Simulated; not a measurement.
# ScF3 (ReO3 type): a single-point run

Wanted: a converged single-point run for ScF3 (ReO3 type), and a check of what comes out. The structure is shown as the input types it.

Computed with an electronic-structure code (DFT PBE, spin-orbit coupling, plane waves, PAW, unless a step's input says otherwise).

1 further run of the same task is left out (it didn't finish). Runs told in other sessions of the task aren't counted.

**What is known from experiment.**

Synchrotron X-ray diffraction on undoped powder made by solid-state synthesis gives a lattice parameter $a = 4.0115 \pm 0.0001$ Å at room temperature [1].

The cubic lattice contracts on heating. Its linear expansion coefficient is $-10 \times 10^{-6}\ \mathrm{K^{-1}}$ at 200 K, a value quoted from earlier work [2]. X-ray diffraction on undoped powders gives averages of $-7.47 \times 10^{-6}\ \mathrm{K^{-1}}$ over 150–425 K [3] and $-3.4 \times 10^{-6}\ \mathrm{K^{-1}}$ from room temperature to 800 K [1]. The spread is largely explained by the different temperature ranges, since the contraction weakens on heating. The thermal correction between a calculation for 0 K and room-temperature data therefore has an unusual sign: the cell is larger near 0 K than at room temperature, by roughly 0.01 Å.

The mean instantaneous Sc–F bond, by contrast, lengthens on heating, with an average coefficient of $15 \times 10^{-6}\ \mathrm{K^{-1}}$ over a wide temperature range, according to Reverse Monte Carlo analysis of neutron total scattering from powder [2]. Transverse fluorine motion makes this mean bond longer than $a/2$, the distance between the mean positions of Sc and F.

At ambient temperature, hydrostatic pressure of 0.7 GPa produces a transition to a rhombohedral phase with tilted octahedra, as quoted from earlier experiments [4].

Sources

[1] "Negative thermal expansion and local lattice distortion in the (Sc1-xTix)F3 and related solid solutions" (2016, arXiv:1612.02755)
[2] "Quantitative understanding of negative thermal expansion in scandium trifluoride from neutron total scattering measurements" (2019, arXiv:1905.09250)
[3] "Tunable thermal expansion in framework materials through redox intercalation" (2017, doi:10.1038/ncomms14441)
[4] "Anharmonicity and scissoring modes in the negative thermal expansion materials ScF$_3$ and CaZrF$_6$" (2019, arXiv:1911.12695)

This is context; the session makes no direct comparison.

## (1) The system as given

The structure is cubic, space group Pm-3m (No. 221). The conventional cell has a = 4.063 Å, b = 4.063 Å, c = 4.063 Å, α = 90.00°, β = 90.00°, γ = 90.00°. Sc (site symmetry m-3m) has 6 F at 2.03 Å in its first shell of neighbours. F (site symmetry 4/mmm) has 2 Sc at 2.03 Å in its first shell of neighbours.

Structure file:

```xyz
4
Lattice="4.0631 0.0000 0.0000 0.0000 4.0631 0.0000 0.0000 0.0000 4.0631" Properties=species:S:1:pos:R:3 pbc="T T T"
Sc    0.0000    0.0000    0.0000
F     2.0315    0.0000    0.0000
F     0.0000    0.0000    2.0315
F     0.0000    2.0315    0.0000
```

## (2) The run

input.yaml reads:

```yaml
crystal:
  lattice:
    - [4.0630531856, 0.0, 0.0]
    - [0.0, 4.0630531856, 0.0]
    - [0.0, 0.0, 4.0630531856]
  atoms:
    - { symbol: Sc, position: [0.0, 0.0, 0.0] }
    - { symbol: F, position: [0.5, 0.0, 0.0] }
    - { symbol: F, position: [0.0, 0.0, 0.5] }
    - { symbol: F, position: [0.0, 0.5, 0.0] }
basis:
  ecutwfc: 420
  ecutrho_ratio: 4
kpoints:
  mp_grid: { grid: [6, 6, 6] }
hamiltonian:
  xc: pbe
scf:
  occupations: { method: gaussian, width: 0.05 }
  convergence: { dr2_threshold: 1.0e-16 }
  max_iter: 80
output:
  forces: true
  stress: true
magnetization:
  noncollinear: true
  spin_orbit: true
```

The run is started by

```sh
dft run input.yaml --threads 4 --pin off --max-ram 7168MiB --backend cpu --events-out ev --progress --plain --runs-dir out
```

**Question.** How will this run end, and is anything wrong with its input?

The run converged and reported no error. That alone doesn't make the input a sound one.

Look at the input: scf.convergence.dr2_threshold is 1.0e-16. What could go wrong: threshold needlessly tight. Once met, so tight a threshold does no harm; it costs cycles.

The test: delete scf.convergence.dr2_threshold (the default then holds).

Of two timed runs behind this (inputs of 4 atoms), the shorter needed 5.8 s of wall time and the longer 5.9 s, on 4 threads of Arm Neoverse N1. For example: PBE single point with spin-orbit coupling, 5.9 s. The hosts were shared, and the program was a development build.
